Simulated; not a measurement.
# BN: a line through a two-coordinate scan

One line of a two-coordinate grid on BN (Fmm2, No. 42; 2 atoms in the cell): stretch along a over the lengths across it is varied, at volume per atom = 9.80 Å³.

Program: an electronic-structure code. Level of theory: DFT PBE+D3(BJ), scalar-relativistic, plane waves, PAW. These are calculated values, not measurements.

2 further runs of the same task are left out: 2 set aside as unsound or not needed.

### 1 The starting structure

It takes space group Fmm2 (No. 42, orthorhombic). The conventional cell has a = 2.507 Å, b = 6.676 Å, c = 4.337 Å, α = 90.00°, β = 90.00°, γ = 90.00°. Around B (site symmetry mm2) lie 3 N at 1.45 Å. N (site symmetry mm2) has 3 B at 1.45 Å as nearest neighbours.

As a file:

```
B N
1.0
     0.00000    3.33789    2.16839
     1.25358    0.00000    2.16839
     1.25358    3.33789    0.00000
B N
1 1
Direct
  0.00010 0.00010 0.99990
  0.66660 0.66660 0.33340
```

It goes back to an entry of the Materials Project, which need not be the stable form.

It is the result of an earlier relaxation at this level (volume 9.07 Å³/atom; gap on the mesh: 3.66 eV).

### 2 What is varied

The energy is mapped over volume and the cell's shape.

First coordinate, volume per atom: 5 values from 8.35 to 9.80 Å³. Second coordinate, stretch along a over the lengths across it, relative to the relaxed cell: 5 values from 0.923 to 1.083.

Relaxed at each point: the atoms inside the fixed cell. Energies count from the relaxed crystal. Points are written as (first, second).

### 3 The run at (9.80 Å³, 0.923)

input.yaml

```yaml
crystal:
  lattice:
    - [0.0, 3.5173213106, 2.2849536221]
    - [1.2192487661, 0.0, 2.2849536221]
    - [1.2192487661, 3.5173213106, 0.0]
  atoms:
    - { symbol: B, position: [0.0001022582, 0.0001022582, 0.9998977418] }
    - { symbol: "N", position: [0.6665977318, 0.6665977318, 0.3334022682] }
basis:
  ecutwfc: 520.0
kpoints:
  mp_grid: { grid: [12, 12, 12] }
hamiltonian:
  xc: pbe
  pseudopotentials: { kind: paw, paw: { folder: soft_1 } }
  dispersion: d3bj
scf:
  occupations: { method: gaussian, width: 0.05 }
output:
  forces: true
  stress: true
  eigenvalues: true
  write_density: true
  write_potential: true
  elf: true
  volumetric_format: npy
relax:
  adjacent_minimum: "off"
  f_tol: 0.01
  max_steps: 30
```

Started as:

```sh
> dft run input.yaml --threads 1 --pin off --max-ram 2048MiB --backend cpu --events-out ev --progress --plain --runs-dir out
```

Log, shortened:

```text
Warning: output.stress: scf.convergence.dr2_threshold = 1e-7 eV (the SCF's general default) is looser than the 2e-10 eV advised for a printed stress (1e-10 eV for each atom of the cell: 2). What an SCF threshold leaves in a stress goes as its square root, and in the free energy as the [...]
Warning: RAYON_NUM_THREADS=1 ignored (pool sized by the plan → 1); use --threads N
[...]
Pseudopotentials: kind: paw
Pseudopotential: B, paw, valence charge 3, recommended cutoff 420 eV (normal), <dir>
Pseudopotential: N, paw, valence charge 5, recommended cutoff 420 eV (normal), <dir>
Functional definition: PBE
[...]
Crystal: 2 atoms, lattice volume = 19.598 Å³
Basis set: ecut = 520 eV, 513 PW (Γ), exchange–correlation on 64×40×60 points (8 copies of the dense FFT grid, shifted against one another)
Bands: 8, of which v1, the nominal top of the filled ones, is band 4 counted from 1 (3 counted from 0)
Symmetry: 4 space group operations
Space group: Fmm2 (ITA 42), of the structure as read, at distance tolerance 2.7e-5 Å
k-points: 280 of 1728 (time reversal used)
[...]
SCF iter   1: F=—  HF=-543.819388 eV  |F-HF|=—  |Δ(HF+E_count)|=         —  Δρ=1.37e-1  dr2=3.70e0  ethr=3.10e-3  ⟨swp⟩=4.3  Hψ=15120  notcnv=0
[...]
relax step   1: F+E_penalty+E_count = -542.54357751 eV  Δ(F+E_penalty+E_count) = +0.000e0 eV  max|allowed force component| = 5.897e-1 eV/Å  Δτ_max = 0.0000 Å  (7 SCF iters, dr2 threshold 2.50e-6 eV, accepted)
[...]
relax step   3: F+E_penalty+E_count = -542.54880917 eV  Δ(F+E_penalty+E_count) = -2.343e-3 eV  max|allowed force component| = 8.742e-3 eV/Å  Δτ_max = 0.0060 Å  (4 SCF iters, dr2 threshold 9.80e-6 eV, accepted)
[...]
relax step   4: F+E_penalty+E_count = -542.54880949 eV  Δ(F+E_penalty+E_count) = -3.115e-7 eV  max|allowed force component| = 8.602e-3 eV/Å  Δτ_max = 0.0000 Å  (2 SCF iters, accepted)
SCF converged after 2 iterations
Free energy (F): -542.548809 eV
[...]
E sigma→0 (E₀):  -542.548809 eV
Fermi energy:    5.793360 eV
[...]
--- Forces (eV/Å), atoms counted from 1 ---
  atom   1  B      0.00000000     0.00000000     0.00855865
  atom   2  N      0.00000000     0.00000000    -0.00864513
[...]
--- Stress (GPa, compression-positive) ---
       14.343994       0.000000       0.000000
        0.000000      -0.783320       0.000000
        0.000000       0.000000     -36.467519
  P = ⅓ Tr σ = -7.6356 GPa (-76.356 kbar)
--- Band table (eV; the first three rows and the last of 280) ---
  k-point 0: bands = ["-13.5864", "-0.2459", "2.1509", "3.0554", "8.8144", "14.1836", "15.9001", "16.4975"]
[...]
--- Relaxed structure (4 steps of the walk, 4 accepted, 0 SCFs on fresh bases) ---
  F+E_penalty+E_count = -542.54880949 eV   max|allowed force component| = 8.602e-3 eV/Å
  atoms:
    - { symbol: B, position: [-0.0018555139760286312, -0.0018555139760286312, 1.0018555139760286] }
    - { symbol: N, position: [0.6685555039760285, 0.6685555039760285, 0.3314444960239715] }
```

It took 14 s on 1 thread of AMD EPYC 9R45 (Zen 5), shared host; peak memory 0.46 GiB.

The steps of the relaxation:

```csv
step,E - E(step 1) (eV/cell),largest force component (eV/Å)
1,0.0000,0.5897
2,-0.0029,0.3959
3,-0.0052,0.0087
4,-0.0052,0.0086
```

Step 1 is the start.

Axes a, b and c in the maps are those of this run's conventional cell (a, b, c = 2.438, 7.035, 4.570 Å).

Density in a lattice plane of the grid's cell (edges 2.44 and 4.57 Å, at 0.000 of the third edge), which holds B and N.

Ten even steps from ' ' (0.14 e/Å³) to '@' (3.70 e/Å³):
```
..........      ........
::::..              ..::
----::..          ..::--
++==--..          ..--==
@@##++::..      ..::++##
@@@@##--..      ..--##@@
@@@@%%==::......::==%%@@
%%%%##==--::..::--==##%%
++++==----......----==++
::::::::::..  ..::::::::
    ..................  
        ..::::::..      
      ..::------::..    
      ..--==++==--..    
    ..::++##@@##++::..  
    ..--##@@@@@@##--..  
....::==%%@@@@@@%%==::..
..::--==##%%%%%%##==--::
....----==++++++==----..
  ..::::::::::::::::::..
```
Columns run along the first of these edges and rows up along the second, over one cell in 12 and 20 even steps from the bottom left corner. Atoms in the plane (fractional): B at (0.00, 1.00), B at (0.50, 0.50), N at (0.00, 0.67), N at (0.50, 0.17).

ELF in the same plane.

Ten even steps from '0' (0.01) to '9' (0.92):
```
012444344421
665321112356
998520002589
998630003689
677752025777
126873237862
027985358972
359995259995
689982028998
678840004787
344421012444
112356665321
002589998520
003689998630
025777677752
237862126873
358972027985
259995359995
028998689982
004787678840
```
Columns run along the first of these edges and rows up along the second, over one cell in 12 and 20 even steps from the bottom left corner. Atoms in the plane (fractional): B at (0.00, 1.00), B at (0.50, 0.50), N at (0.00, 0.67), N at (0.50, 0.17).

Both are smooth fields of the valence electrons: close to the nuclei they are not physical.

Outside the cores ELF peaks at 0.93 on the B–N line, 0.7 Å from B.

That is 72 meV/atom from the zero.

### 4 The run at (9.80 Å³, 0.961)

input.yaml, as its differences from that of step 3:

```diff
@@ -2,5 +2,5 @@
   lattice:
-    - [0.0, 3.5173213106, 2.2849536221]
-    - [1.2192487661, 0.0, 2.2849536221]
-    - [1.2192487661, 3.5173213106, 0.0]
+    - [0.0, 3.4706968379, 2.2546650165]
+    - [1.2522269641, 0.0, 2.2546650165]
+    - [1.2522269641, 3.4706968379, 0.0]
   atoms:
@@ -22,6 +22,2 @@
   eigenvalues: true
-  write_density: true
-  write_potential: true
-  elf: true
-  volumetric_format: npy
 relax:
```

Started as:

```sh
> dft run input.yaml --threads 1 --pin off --max-ram 2048MiB --backend cpu --events-out ev --progress --plain --runs-dir out
```

Log, shortened:

```text
Warning: output.stress: scf.convergence.dr2_threshold = 1e-7 eV (the SCF's general default) is looser than the 2e-10 eV advised for a printed stress (1e-10 eV for each atom of the cell: 2). What an SCF threshold leaves in a stress goes as its square root, and in the free energy as the [...]
Warning: RAYON_NUM_THREADS=1 ignored (pool sized by the plan → 1); use --threads N
[...]
[... 4 set-up lines as earlier in the session ...]
[...]
Crystal: 2 atoms, lattice volume = 19.598 Å³
Basis set: ecut = 520 eV, 517 PW (Γ), exchange–correlation on 64×40×60 points (8 copies of the dense FFT grid, shifted against one another)
Bands: 8, of which v1, the nominal top of the filled ones, is band 4 counted from 1 (3 counted from 0)
[... 2 set-up lines as earlier in the session ...]
k-points: 280 of 1728 (time reversal used)
[...]
relax step   4: F+E_penalty+E_count = -542.61870599 eV  Δ(F+E_penalty+E_count) = -2.449e-8 eV  max|allowed force component| = 1.971e-3 eV/Å  Δτ_max = 0.0000 Å  (2 SCF iters, accepted)
SCF converged after 2 iterations
Free energy (F): -542.618706 eV
[...]
E sigma→0 (E₀):  -542.618706 eV
Fermi energy:    5.849311 eV
[...]
--- Forces (eV/Å), atoms counted from 1 ---
  atom   1  B      0.00000000     0.00000000     0.00199287
  atom   2  N      0.00000000     0.00000000    -0.00194856
[...]
--- Stress (GPa, compression-positive) ---
       -5.356452       0.000000       0.000000
        0.000000      -0.610985       0.000000
        0.000000       0.000000     -30.131287
  P = ⅓ Tr σ = -12.0329 GPa (-120.329 kbar)
--- Band table (eV; the first three rows and the last of 280) ---
  k-point 0: bands = ["-13.4609", "-0.0629", "2.3846", "2.7798", "8.9245", "14.6328", "15.4481", "16.3600"]
[...]
--- Relaxed structure (4 steps of the walk, 4 accepted, 0 SCFs on fresh bases) ---
  F+E_penalty+E_count = -542.61870599 eV   max|allowed force component| = 1.971e-3 eV/Å
  atoms:
    - { symbol: B, position: [-0.0008467100109988772, -0.0008467100109988772, 1.0008467100109988] }
    - { symbol: N, position: [0.667546700010999, 0.6675467000109988, 0.3324532999890011] }
```

Wall time 11 s (1 thread of AMD EPYC 9R45 (Zen 5), shared host); peak memory 0.45 GiB.

Step by step:

```
step  E - E(step 1) (eV/cell)  largest force component (eV/Å)
   1                   0.0000                          0.2813
   2                  -0.0007                          0.1859
   3                  -0.0012                          0.0022
   4                  -0.0012                          0.0020
```

Step 1 is the start.

Energy on the map's scale: 37 meV/atom.

### 5 The same system, input altered

input.yaml

```yaml
crystal:
  lattice:
    - [0.0, 3.4706968379, 2.2546650165]
    - [1.2522269641, 0.0, 2.2546650165]
    - [1.2522269641, 3.4706968379, 0.0]
  atoms:
    - { symbol: B, position: [-0.00084671, -0.00084671, 1.00084671] }
    - { symbol: "N", position: [0.6675467, 0.6675467, 0.3324533] }
basis:
  ecutwfc: 520.0
kpoints:
  mp_grid: { grid: [12, 12, 12] }
hamiltonian:
  xc: pbe
  pseudopotentials: { kind: paw, paw: { folder: soft_1 } }
  dispersion: d3bj
scf:
  occupations: { method: gaussian, width: 0.05 }
  max_iter: 2
output:
  forces: true
  eigenvalues: true
  stress: true
```

Started as:

```sh
> dft run input.yaml --threads 1 --pin off --max-ram 2048MiB --backend cpu --events-out ev --progress --plain --runs-dir out
```

Log:

```text
Warning: RAYON_NUM_THREADS=1 ignored (pool sized by the plan → 1); use --threads N
Engine: dft, x86_64-unknown-linux-gnu
[... 4 set-up lines as earlier in the session ...]
  parameter kappa = 0.804
  parameter beta = 0.06672455060314922
  exchange = pbe_x(kappa = kappa, mu = beta*pi^2/3)
  correlation = pbe_c(beta = beta)
Crystal: 2 atoms, lattice volume = 19.598 Å³
Basis set: ecut = 520 eV, 517 PW (Γ), exchange–correlation on 64×40×60 points (8 copies of the dense FFT grid, shifted against one another)
Bands: 8, of which v1, the nominal top of the filled ones, is band 4 counted from 1 (3 counted from 0)
[... 2 set-up lines as earlier in the session ...]
k-points: 280 of 1728 (time reversal used)
Non-local potential: B, projectors of the file, l = 0: 2, l = 1: 2, l = 2: 1
Non-local potential: N, projectors of the file, l = 0: 2, l = 1: 2, l = 2: 1
PAW form: soft (Blöchl's): semilocal exchange-correlation on the pseudo side does not see the compensation charge
PAW one-centre angular grid: B, 110 points (default); XC on 64 Gauss nodes
PAW one-centre angular grid: N, 110 points (default); XC on 64 Gauss nodes
Initial density: superposition of atomic densities (chi_scale 0.1, normalization cell, long waves kept (reshape's long-wave potential 0.01 eV rms))
Initial wavefunctions: pseudopotential atomic-orbital guess
Functional: x = pbe(κ = 0.804, μ = 0.2195149727645171), c = pbe(β = 0.06672455060314922)
SCF iter   1: F=—  HF=-543.802468 eV  |F-HF|=—  |Δ(HF+E_count)|=         —  Δρ=1.33e-1  dr2=3.50e0  ethr=3.10e-3  ⟨swp⟩=3.9  Hψ=28196  notcnv=0
preconditioner: auto → none  [insulator: Δε(μ)=5.003 eV  Ē_g=18.992 eV  σ=0.050 eV  W_gap=1.00  n_scr=2 (ndim 8)  ℏωp=23.7 eV  f_vac=0.000  D(μ)=0.00/eV (n_scr^D=0)  ε∞_Penn≈2.6]
SCF iter   2: F=—  HF=-542.753923 eV  |F-HF|=—  |Δ(HF+E_count)|=    1.05e0  Δρ=6.83e-2  dr2=5.15e-1  ethr=3.10e-3  ⟨swp⟩=4.0  Hψ=20330  notcnv=0
Error: did not converge after 2 iterations: dr2 = 5.15e-1 (threshold 1.00e-7), under the density mixer `msr1`, which `scf.mixing.algorithm: auto` chose by the deck's other keys (type `scf.mixing.algorithm: msr1` to keep it); raise `scf.max_iter`, which need not help a stalled SCF, or adjust the mixing (`scf.mixing`) or, under a smearing, its width (`scf.occupations.width`, in either direction: another width is another result); this SCF holds its density and magnetisation to the symmetry operations that it keeps, and cannot end on a state that breaks one of them: if the state sought breaks one, re-run with `crystal.symmetry.detect: false`, without `crystal.symmetry.time_reversal: true`, on a non-collinear deck whose state breaks time reversal, with `crystal.symmetry.time_reversal: false` beside it (there exact exchange or a DFT+U term alone can polarise the run; a magnetic state wants starting moments), where the deck allows it (that run may end on another state, and need not converge either); this run sums exchange and correlation on more points than the dense box has (`basis.xc_grid`), where a deck that converges on the dense box may not converge: try another level (where the key is left out runs that use forces, runs that use the stress, dielectric runs by a finite field, finite-displacement phonons, runs of phonons.displacement_patterns under a GGA or a meta-GGA, phonons by method: dfpt, dielectric runs by the response, runs on support functions, runs on PAW files under a meta-GGA or a hybrid on one, runs at kind: all_electron or under a hybrid on a GGA, runs under a text's formulas of a gradient, and runs on PAW files that evaluate rPW86 or Becke's exchange or LYP's correlation can take a finer level, which can go by the root key accuracy; a number is taken as typed), or, where it is served, `1`, the dense box, on which forces and the stress change with where the atoms sit on the grid; a lower level also moves a field's Born charges, by the response (dielectric, § Limitations, in the input reference) or by a finite field; under a meta-GGA, try another mixer (`scf.mixing.algorithm: anderson` or `broyden`); mind that the stability of the state on which such a run converges can go unchecked at the default of `scf.lower_state_search`; see `basis.xc_grid`, Limitations — the other mixer that `auto` picks from is left to try (`scf.mixing.algorithm: broyden`); it can need more iterations, either can converge an SCF that the other leaves open, and the two can end on different states; the input reference at `scf.mixing.algorithm` says more, and from which start to try it
```

It took 2.4 s on 1 thread of AMD EPYC 9R45 (Zen 5), shared host; peak memory 0.39 GiB.

Residual by cycle in both runs. The quantity is the density residual dr2, in eV.

| cycle | this run | step 4 |
| --- | --- | --- |
| 1 | 3.5 | 3.5 |
| 2 | 0.515 | 0.519 |
| 3 | - | 0.0597 |
| 4 | - | 0.00513 |
| 5 | - | 7.2e-5 |
| 6 | - | 1.0e-6 |
| 7 | - | 1.5e-8 |

### 6 Reading the log

After 2 cycles the loop was ended unconverged. The density residual dr2 fell from 3.5 to 0.515 eV (threshold 1.0e-7) and was still falling. Nothing that it prints is a result.

The suspect setting: scf.max_iter is 2. The cap on SCF cycles is too low for this system: the loop was cut off before the input and output densities agreed.

Remedy: delete scf.max_iter (the default then holds).

(Part 1 of 2 ends here.)
